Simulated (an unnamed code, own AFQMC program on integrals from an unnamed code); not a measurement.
**WSi (singlet): quantum Monte Carlo beside coupled cluster at distance W1–Si2 = 4.816 Å, def2-SVP**

How near does AFQMC come to the top of the ladder for WSi (singlet)?

The runs use the unnamed code, Gaussian basis, and an in-house AFQMC program on its integrals; all values are calculated; def2-SVP, frozen cores.

Plan: PBE (unrestricted); PBE0 (unrestricted); B3LYP (unrestricted); B2PLYP (unrestricted); CCSD(T) on RHF; CCSDT(Q) on RHF; Phaseless AFQMC, single-determinant trial on RHF; UHF; Phaseless AFQMC, CISD trial on UHF; Phaseless AFQMC, single-determinant trial on UHF.

21 further runs of the same task are left out: 3 for a known fault of the program, 18 that didn't finish.

## Step 1: The system

The geometry derives from a PBE0/def2-TZVP stationary point (not a proven minimum). One bond is set to the value named and the two fragments are kept rigid. No spin-orbit coupling is included. Elements past krypton take def2 core potentials.

2 atoms, charge 0, spin multiplicity 1.

Atoms are counted from 1 here; the program's logs count them from 0.

No contacts short enough for the rule that draws bonds.

Coordinates:

```xyz
2
charge 0, multiplicity 1
W     0.0000    0.0000    0.0000
Si    0.0000    0.0000    4.8160
```

## Step 2: PBE (unrestricted)

in.yaml reads:

```yaml
crystal:
  periodic: [false, false, false]
  atoms:
    - {symbol: W, position_ang: [0.000000, 0.000000, 0.000000]}
    - {symbol: Si, position_ang: [0.000000, 0.000000, 4.816000]}
basis:
  gaussian: {orbitals: def2-SVP}
magnetization: {spin_polarized: true, initial_magnetization: 0}
hamiltonian: {xc: {name: PBE}}
output: {orbitals: {seedname: orbitals}}
```

Launch:

```console
$ dft run in.yaml --threads 1 --pin off --events-out ev --progress --plain --max-ram 1382MiB
```

The log of the run, cut to the lines that bear on the results:

```text
Functional definition: PBE
  name "PBE"
  cite "Perdew, Burke & Ernzerhof, Phys. Rev. Lett. 77, 3865 (1996) doi:10.1103/PhysRevLett.77.3865"
  parent pbe
[...]
503 factors; their error is unknown
[...]
mean field -9688.39067709 eV, -356.0417903562 hartree, gradient 2.2e-6 eV, S^2 3.512595; 41 other end points of the search recorded, 0 dependent functions left out
reference -9688.39071199 eV, -356.0417916387 hartree; 14, 14 occupied and 36, 36 virtual orbitals, 503 factors
Total energy: -9688.39071199 eV, -356.0417916387 hartree
```

Run time: 77 s. Hardware: 1 thread of AMD EPYC 7R43 (Zen 3), shared host.

From the report: ⟨S²⟩ of the determinant 3.513 (pure singlet: 0.00). The determinant is far from a pure spin state, so its energy mixes those of several spin states (harmless only where they are near-degenerate, as at dissociation).

## Step 3: PBE0 (unrestricted)

Changes to in.yaml since step 2:

```diff
@@ -8,3 +8,3 @@
 magnetization: {spin_polarized: true, initial_magnetization: 0}
-hamiltonian: {xc: {name: PBE}}
+hamiltonian: {xc: {name: PBE0}}
 output: {orbitals: {seedname: orbitals}}
```

The command is unchanged.

The log of the run, cut to the lines that bear on the results:

```text
Functional definition: PBE0
  name "PBE0"
  cite "Adamo & Barone, J. Chem. Phys. 110, 6158 (1999) doi:10.1063/1.478522"
  cite "Perdew, Burke & Ernzerhof, Phys. Rev. Lett. 77, 3865 (1996) doi:10.1103/PhysRevLett.77.3865"
  parent pbe
[...]
483 factors; integrals over basis functions are off by at most 3.3e-4 eV
[...]
mean field -9687.93257270 eV, -356.0249553302 hartree, gradient 2.5e-6 eV, S^2 3.531719; 32 other end points of the search recorded, 0 dependent functions left out
reference -9687.93259889 eV, -356.0249562926 hartree; 14, 14 occupied and 36, 36 virtual orbitals, 483 factors
Total energy: -9687.93259889 eV, -356.0249562926 hartree
```

It took 81 s on 1 thread of AMD EPYC 7R43 (Zen 3), shared host.

From the report: ⟨S²⟩ of the determinant 3.532 (pure singlet: 0.00). The determinant is far from a pure spin state, so its energy mixes those of several spin states (harmless only where they are near-degenerate, as at dissociation).

## Step 4: B3LYP (unrestricted)

Changes to in.yaml since step 3:

```diff
@@ -8,3 +8,2 @@
 magnetization: {spin_polarized: true, initial_magnetization: 0}
-hamiltonian: {xc: {name: PBE0}}
-output: {orbitals: {seedname: orbitals}}
+hamiltonian: {xc: {name: B3LYP}}
```

The command is unchanged.

The log of the run, cut to the lines that bear on the results:

```text
Functional definition: B3LYP
  name "B3LYP"
  cite "Stephens, Devlin, Chabalowski & Frisch, J. Phys. Chem. 98, 11623 (1994) doi:10.1021/j100096a001"
  cite "Becke, Phys. Rev. A 38, 3098 (1988) doi:10.1103/PhysRevA.38.3098"
  cite "Lee, Yang & Parr, Phys. Rev. B 37, 785 (1988) doi:10.1103/PhysRevB.37.785"
  cite "Vosko, Wilk & Nusair, Can. J. Phys. 58, 1200 (1980) doi:10.1139/p80-159"
[...]
483 factors; integrals over basis functions are off by at most 3.3e-4 eV
[...]
mean field -9692.85464008 eV, -356.2058379700 hartree, gradient 2.7e-6 eV, S^2 3.378751; 41 other end points of the search recorded, 0 dependent functions left out
reference -9692.85485149 eV, -356.2058457394 hartree; 14, 14 occupied and 36, 36 virtual orbitals, 483 factors
Total energy: -9692.85485149 eV, -356.2058457394 hartree
```

Wall time 2.4 min (1 thread of AMD EPYC 7R43 (Zen 3), shared host).

From the report: ⟨S²⟩ of the determinant 3.379 (pure singlet: 0.00). The determinant is far from a pure spin state, so its energy mixes those of several spin states (harmless only where they are near-degenerate, as at dissociation).

## Step 5: B2PLYP (unrestricted)

Changes to in.yaml since step 4:

```diff
@@ -8,2 +8,3 @@
 magnetization: {spin_polarized: true, initial_magnetization: 0}
-hamiltonian: {xc: {name: B3LYP}}
+hamiltonian: {xc: {name: B2PLYP}}
+correlation: {electrons: outside_noble_gas}
```

Launched as before.

The log of the run, cut to the lines that bear on the results:

```text
Functional definition: B2PLYP
  name "B2PLYP"
  cite "Grimme, J. Chem. Phys. 124, 034108 (2006) doi:10.1063/1.2148954"
  cite "Becke, Phys. Rev. A 38, 3098 (1988) doi:10.1103/PhysRevA.38.3098"
  cite "Lee, Yang & Parr, Phys. Rev. B 37, 785 (1988) doi:10.1103/PhysRevB.37.785"
[...]
483 factors; integrals over basis functions are off by at most 3.3e-4 eV
[...]
mean field -9681.52032217 eV, -355.7893094695 hartree, gradient 2.7e-10 eV, S^2 3.389219; 23 other end points of the search recorded, 0 dependent functions left out
9 core orbitals not correlated: weight in the atoms' cores, before any rotation towards them, 1.000 or more for the frozen orbitals, at most 0.000 for the correlated occupied ones
reference -9681.52045623 eV, -355.7893143962 hartree; 5, 5 occupied and 36, 36 virtual orbitals, 483 factors
second order -3.98119401 eV of doubles, -0.00000000 eV of singles
Total energy: -9682.59537861 eV, -355.8288170652 hartree
```

Run time: 2.3 min. Hardware: 1 thread of AMD EPYC 7R43 (Zen 3), shared host.

From the report: ⟨S²⟩ of the determinant 3.389 (pure singlet: 0.00). The determinant is far from a pure spin state, so its energy mixes those of several spin states (harmless only where they are near-degenerate, as at dissociation).

## Step 6: CCSD(T) on RHF

in.yaml reads:

```yaml
crystal:
  periodic: [false, false, false]
  atoms:
    - {symbol: W, position_ang: [0.000000, 0.000000, 0.000000]}
    - {symbol: Si, position_ang: [0.000000, 0.000000, 4.816000]}
basis:
  gaussian: {orbitals: def2-SVP}
magnetization: {spin_polarized: false}
correlation: {method: ccsd_t, electrons: outside_noble_gas, hamiltonian_folder: ham}
```

The command is unchanged.

The log of the run, cut to the lines that bear on the results:

```text
Functional definition: HF
  name "HF"
  cite "Fock, Z. Phys. 61, 126 (1930) doi:10.1007/BF01340294"
  parent pbe
[...]
483 factors; integrals over basis functions are off by at most 3.3e-4 eV
[...]
mean field -9656.91198761 eV, -354.8849698546 hartree, gradient 2.2e-6 eV, S^2 0.000000; 37 other end points of the search recorded, 0 dependent functions left out; unrestricted orbitals would lower it
[...]
determinant -9656.91198761 eV, -354.8849698546 hartree, with singles and doubles -9662.03066508 eV, -355.0730777822 hartree
determinant -9656.89934049 eV, -354.8845050817 hartree, with singles and doubles -9662.02082396 eV, -355.0727161276 hartree
determinant -9656.88793508 eV, -354.8840859403 hartree, with singles and doubles -9662.00656382 eV, -355.0721920771 hartree
determinant -9656.88789081 eV, -354.8840843135 hartree, with singles and doubles -9662.00655486 eV, -355.0721917480 hartree
[...]
determinant -9656.86049590 eV, -354.8830775691 hartree, with singles and doubles -9662.03842902 eV, -355.0733631015 hartree
determinant -9656.16889376 eV, -354.8576616592 hartree, with singles and doubles -9661.54165861 eV, -355.0551071259 hartree
determinant -9656.15068739 eV, -354.8569925874 hartree, with singles and doubles -9661.54431161 eV, -355.0552046218 hartree
[...]
unrestricted determinant -9660.52078787 eV, -355.0175908179 hartree, S^2 3.4876
9 core orbitals not correlated: weight in the atoms' cores, before any rotation towards them, 1.000 or more for the frozen orbitals, at most 0.000 for the correlated occupied ones
reference -9656.91198761 eV, -354.8849698546 hartree; 5, 5 occupied and 36, 36 virtual orbitals, 483 factors
second order -3.76333047 eV of doubles, -0.00000000 eV of singles
cycle   1  -5.16523157 eV  change    1.6e-6 eV  update   7.4e-6
perturbative correction -0.28160267 eV, -0.0103487074 hartree
WARN: in the space of 8 natural orbitals, full CI finds another state of this spin 1.582 eV below this run's state, or below the method's energy where it doesn't find this run's state
Total energy: -9662.35882185 eV, -355.0851373211 hartree
```

Run time: 46 s. Hardware: 1 thread of AMD EPYC 7R43 (Zen 3), shared host.

From the report: correlation -5.4468 eV; T1 0.016; largest double amplitude 0.21. The report marks this result as in doubt.

This run also writes the integrals to the folder ham.

## Step 7: CCSDT(Q) on RHF

Changes to in.yaml since step 6:

```diff
@@ -8,2 +8,2 @@
 magnetization: {spin_polarized: false}
-correlation: {method: ccsd_t, electrons: outside_noble_gas, hamiltonian_folder: ham}
+correlation: {method: ccsdt_q, electrons: outside_noble_gas}
```

The command is unchanged.

The log of the run:

```text
Functional definition: HF
  name "HF"
  cite "Fock, Z. Phys. 61, 126 (1930) doi:10.1007/BF01340294"
  parent pbe
  exchange = exact_x
  correlation = 0
797 factors; integrals over basis functions are off by at most 1.5e-7 eV
mean field evaluation 1: about -9636.2700 eV, gradient 4.2e1 eV
mean field evaluation 2: about -9636.2701 eV, gradient 4.2e1 eV
mean field evaluation 4: about -9546.7817 eV, gradient 1.0e2 eV
mean field evaluation 8: about -9655.8399 eV, gradient 7.2e0 eV
mean field evaluation 16: about -9656.8991 eV, gradient 8.3e-2 eV
mean field evaluation 32: about -9656.9094 eV, gradient 1.9e-2 eV
mean field evaluation 64: about -9656.1507 eV, gradient 9.7e-4 eV
mean field evaluation 96: about -9656.1689 eV, gradient 5.8e-6 eV
mean field evaluation 128: about -9656.8871 eV, gradient 5.4e-1 eV
mean field evaluation 160: about -9656.9002 eV, gradient 7.4e-2 eV
mean field evaluation 192: about -9656.8878 eV, gradient 2.2e-2 eV
mean field evaluation 224: about -9656.8859 eV, gradient 2.4e-2 eV
mean field evaluation 256: about -9656.8721 eV, gradient 8.9e-2 eV
mean field evaluation 288: about -9656.9069 eV, gradient 5.8e-2 eV
mean field evaluation 320: about -9656.9097 eV, gradient 4.6e-2 eV
mean field evaluation 352: about -9656.8994 eV, gradient 1.4e-2 eV
mean field evaluation 384: about -9656.7589 eV, gradient 3.3e0 eV
mean field evaluation 416: about -9656.8663 eV, gradient 3.0e-1 eV
mean field evaluation 448: about -9635.6275 eV, gradient 2.6e1 eV
mean field evaluation 480: about -9656.1388 eV, gradient 4.7e0 eV
mean field evaluation 512: about -9656.8749 eV, gradient 6.4e-2 eV
mean field evaluation 544: about -9656.8727 eV, gradient 4.2e-2 eV
mean field evaluation 576: about -9656.8957 eV, gradient 1.8e-1 eV
mean field evaluation 608: about -9656.8779 eV, gradient 9.6e-1 eV
mean field evaluation 640: about -9656.8696 eV, gradient 7.7e-3 eV
mean field evaluation 672: about -9656.8923 eV, gradient 1.6e-1 eV
mean field evaluation 704: about -9656.8993 eV, gradient 3.8e-2 eV
mean field evaluation 736: about -9656.9018 eV, gradient 1.5e-2 eV
mean field evaluation 768: about -9656.9120 eV, gradient 1.0e-3 eV
mean field evaluation 800: about -9656.8605 eV, gradient 1.3e-3 eV
mean field evaluation 832: about -9656.5074 eV, gradient 2.2e0 eV
mean field evaluation 864: about -9656.1209 eV, gradient 3.8e-3 eV
mean field evaluation 896: about -9656.1249 eV, gradient 5.0e0 eV
mean field evaluation 928: about -9656.8878 eV, gradient 6.8e-2 eV
mean field evaluation 960: about -9656.8880 eV, gradient 1.5e-3 eV
mean field evaluation 992: about -9656.1682 eV, gradient 1.2e-1 eV
mean field evaluation 1024: about -9656.1342 eV, gradient 8.9e-1 eV
mean field evaluation 1056: about -9654.2061 eV, gradient 9.5e-1 eV
mean field evaluation 1088: about -9653.3159 eV, gradient 2.4e0 eV
mean field evaluation 1120: about -9656.1101 eV, gradient 1.9e-3 eV
mean field evaluation 1152: about -9656.8801 eV, gradient 6.1e-4 eV
mean field evaluation 1184: about -9648.9532 eV, gradient 4.3e0 eV
mean field evaluation 1216: about -9647.7007 eV, gradient 1.0e0 eV
mean field evaluation 1248: about -9656.8801 eV, gradient 3.7e-3 eV
mean field evaluation 1280: about -9656.8682 eV, gradient 1.9e-3 eV
mean field evaluation 1312: about -9656.1201 eV, gradient 2.1e-1 eV
mean field evaluation 1344: about -9654.2345 eV, gradient 6.0e-1 eV
mean field evaluation 1376: about -9653.0319 eV, gradient 6.9e-3 eV
mean field evaluation 1408: about -9656.0952 eV, gradient 2.5e0 eV
mean field evaluation 1440: about -9656.1100 eV, gradient 3.8e-2 eV
mean field evaluation 1472: about -9654.8702 eV, gradient 3.0e0 eV
mean field evaluation 1504: about -9648.3889 eV, gradient 2.2e0 eV
mean field evaluation 1536: about -9656.1209 eV, gradient 8.2e-4 eV
mean field evaluation 1568: about -9655.8969 eV, gradient 3.6e0 eV
mean field evaluation 1600: about -9656.1252 eV, gradient 3.5e-2 eV
mean field evaluation 1632: about -9656.1457 eV, gradient 8.8e-1 eV
mean field evaluation 1664: about -9653.0318 eV, gradient 1.9e-1 eV
mean field evaluation 1696: about -9654.2542 eV, gradient 3.2e-1 eV
mean field evaluation 1728: about -9656.5323 eV, gradient 2.7e0 eV
mean field evaluation 1760: about -9656.7604 eV, gradient 1.3e0 eV
mean field evaluation 1792: about -9656.8549 eV, gradient 7.9e-1 eV
mean field evaluation 1824: about -9656.1689 eV, gradient 1.8e-2 eV
mean field evaluation 1856: about -9656.1252 eV, gradient 6.4e-4 eV
mean field evaluation 1888: about -9656.1064 eV, gradient 3.5e-1 eV
mean field evaluation 1920: about -9653.1617 eV, gradient 5.4e-3 eV
mean field evaluation 1952: about -9653.0319 eV, gradient 1.7e-2 eV
mean field evaluation 1984: about -9656.7864 eV, gradient 1.2e0 eV
mean field evaluation 2016: about -9656.8566 eV, gradient 4.0e-1 eV
mean field evaluation 2048: about -9656.8983 eV, gradient 2.2e-1 eV
mean field evaluation 2080: about -9656.1689 eV, gradient 1.7e-2 eV
mean field evaluation 2112: about -9656.1689 eV, gradient 1.8e-3 eV
mean field evaluation 2144: about -9656.1001 eV, gradient 8.4e-1 eV
mean field evaluation 2176: about -9656.1252 eV, gradient 2.4e-2 eV
mean field evaluation 2208: about -9653.0319 eV, gradient 3.7e-3 eV
mean field evaluation 2240: about -9656.8801 eV, gradient 3.0e-4 eV
mean field -9656.91202231 eV, -354.8849711297 hartree, gradient 1.2e-9 eV, S^2 0.000000; 35 other end points of the search recorded, 0 dependent functions left out; unrestricted orbitals would lower it
[... 37 lines left out ...]
determinant -9656.91202231 eV, -354.8849711297 hartree, with singles and doubles -9662.03071462 eV, -355.0730796026 hartree
determinant -9656.89937435 eV, -354.8845063257 hartree, with singles and doubles -9662.02087035 eV, -355.0727178324 hartree
determinant -9656.88795825 eV, -354.8840867921 hartree, with singles and doubles -9662.00660628 eV, -355.0721936375 hartree
determinant -9656.88791398 eV, -354.8840851651 hartree, with singles and doubles -9662.00659514 eV, -355.0721932280 hartree
determinant -9656.88012261 eV, -354.8837988375 hartree, with singles and doubles -9662.00247020 eV, -355.0720416395 hartree
determinant -9656.86814013 eV, -354.8833584894 hartree, with singles and doubles -9661.99310411 eV, -355.0716974420 hartree
determinant -9656.86052763 eV, -354.8830787353 hartree, with singles and doubles -9661.99170598 eV, -355.0716460615 hartree
determinant -9656.16892695 eV, -354.8576628791 hartree, with singles and doubles -9661.48932833 eV, -355.0531840235 hartree
determinant -9656.15073437 eV, -354.8569943141 hartree, with singles and doubles -9661.49360947 eV, -355.0533413526 hartree
determinant -9656.12520018 eV, -354.8560559498 hartree, with singles and doubles -9661.46047776 eV, -355.0521237847 hartree
determinant -9656.12094569 eV, -354.8558996003 hartree, with singles and doubles -9661.45747009 eV, -355.0520132547 hartree
determinant -9656.11007959 eV, -354.8555002785 hartree, with singles and doubles -9661.45173508 eV, -355.0518024970 hartree
determinant -9654.24747028 eV, -354.7870506489 hartree, with singles and doubles -9660.95599974 eV, -355.0335845592 hartree
determinant -9654.24616498 eV, -354.7870026798 hartree, with singles and doubles -9660.86167583 eV, -355.0301182195 hartree
determinant -9654.24333359 eV, -354.7868986283 hartree, with singles and doubles -9660.93358593 eV, -355.0327608670 hartree
determinant -9654.23438293 eV, -354.7865696977 hartree, with singles and doubles -9660.85048642 eV, -355.0297070161 hartree
determinant -9656.91202231 eV, -354.8849711297 hartree, with singles and doubles -9662.07728471 eV, -355.0747910221 hartree
determinant -9656.89937435 eV, -354.8845063257 hartree, with singles and doubles -9662.06715700 eV, -355.0744188354 hartree
determinant -9656.88795825 eV, -354.8840867921 hartree, with singles and doubles -9662.05612136 eV, -355.0740132830 hartree
determinant -9656.88791398 eV, -354.8840851651 hartree, with singles and doubles -9662.05613004 eV, -355.0740136021 hartree
determinant -9656.88012261 eV, -354.8837988375 hartree, with no singles and doubles
determinant -9656.86814013 eV, -354.8833584894 hartree, with singles and doubles -9662.04210544 eV, -355.0734982077 hartree
determinant -9656.86052763 eV, -354.8830787353 hartree, with singles and doubles -9662.03846898 eV, -355.0733645699 hartree
determinant -9656.16892695 eV, -354.8576628791 hartree, with singles and doubles -9661.54172654 eV, -355.0551096222 hartree
determinant -9656.15073437 eV, -354.8569943141 hartree, with singles and doubles -9661.54438757 eV, -355.0552074132 hartree
unrestricted determinant -9660.52081882 eV, -355.0175919553 hartree, S^2 3.4876
9 core orbitals not correlated: weight in the atoms' cores, before any rotation towards them, 1.000 or more for the frozen orbitals, at most 0.000 for the correlated occupied ones
[... 1 line left out ...]
second order -3.76337947 eV of doubles, -0.00000000 eV of singles
[... 347 lines left out ...]
the amplitudes didn't converge, or were refused; trying again from the screening CCSD amplitudes
[... 335 lines left out ...]
Error: not converged in 300 cycles: update norm 3.693e-6, energy change 4.252e-9 eV, smallest ratio of the change in the update to the step in singles and doubles: 4.5e-2
```

Run time: 3 min. Hardware: 1 thread of AMD EPYC 7R43 (Zen 3), shared host; peak memory 0.27 GiB.

The run did not converge; it gives no energy for the table.

## Step 8: Phaseless AFQMC, single-determinant trial on RHF

It reads the integrals that the CCSD(T) run on this determinant wrote.

Launch:

```console
$ afqmc ham --method phaseless --trial hf --walkers 120 --populations 1 --least-time 40 --time-step 0.005 --steps-per-block 20 --equilibration-blocks 160 --max-blocks 600 --target-error 0.00228 --factor-cut 1e-05 --seed 2761 --taylor-order 6
```

The log of the run:

```text
orbitals 41  electrons 5 5  factors 297 of 483
reference energy -354.88496985 Eh
energy of the start -354.884970 Eh
 block  time / (1/Eh)  mean weight  energy / Eh
     1     0.100  1.0003  -354.906969
     2     0.200  0.9998  -354.925961
     3     0.300  1.0012  -354.947383
     4     0.400  1.0012  -354.966471
     5     0.500  1.0019  -354.975756
     6     0.600  0.9999  -354.984704
     7     0.700  1.0013  -354.996936
     8     0.800  0.9997  -355.000048
     9     0.900  1.0003  -355.008064
    10     1.000  1.0004  -355.006856
    15     1.500  0.9994  -355.021665
    29     2.900  1.0003  -355.058087
    43     4.300  1.0011  -355.088233
    57     5.700  0.9996  -355.059183
    71     7.100  1.0011  -355.062502
    85     8.500  0.9989  -355.065452
    99     9.900  0.9996  -355.067076
   113    11.300  1.0007  -355.081052
   127    12.700  1.0002  -355.096899
   141    14.100  0.9998  -355.115544
   155    15.500  1.0011  -355.052716
   169    16.900  0.9987  -355.077644
   183    18.300  1.0002  -355.067274
   197    19.700  0.9999  -355.098505
   211    21.100  0.9977  -355.047175
   225    22.500  0.9997  -355.066862
   239    23.900  1.0004  -355.083226
   253    25.300  0.9999  -355.100093
   267    26.700  1.0001  -355.079286
   281    28.100  1.0021  -355.055137
   295    29.500  1.0019  -355.073805
   309    30.900  1.0010  -355.070387
   323    32.300  1.0009  -355.064546
   337    33.700  1.0021  -355.064370
   351    35.100  1.0010  -355.073115
   365    36.500  0.9999  -355.081464
   379    37.900  0.9983  -355.087145
   393    39.300  1.0004  -355.075194
   407    40.700  1.0014  -355.102842
   421    42.100  1.0002  -355.095850
   435    43.500  1.0019  -355.056981
   449    44.900  0.9995  -355.045959
   463    46.300  0.9997  -355.057760
   477    47.700  1.0022  -355.059783
   491    49.100  1.0007  -355.101112
   505    50.500  1.0017  -355.099399
   519    51.900  1.0003  -355.094318
   533    53.300  0.9998  -355.070217
   547    54.700  1.0017  -355.088604
blocks merged  error / Eh  count
     1  0.000936  400
     2  0.001185  200
     4  0.001491  100
     8  0.001897  50
    16  0.002238  25
    32  0.002779  12
energy -355.076832 +/- 0.002238 Eh
```

Energy -9662.1328 ± 0.0609 eV. Caveats: constraint bias not in the error; lower state. The error still grows with block length (0.0516 to 0.0756 eV), so the bar may be too small.

[end of part 1 of 2]
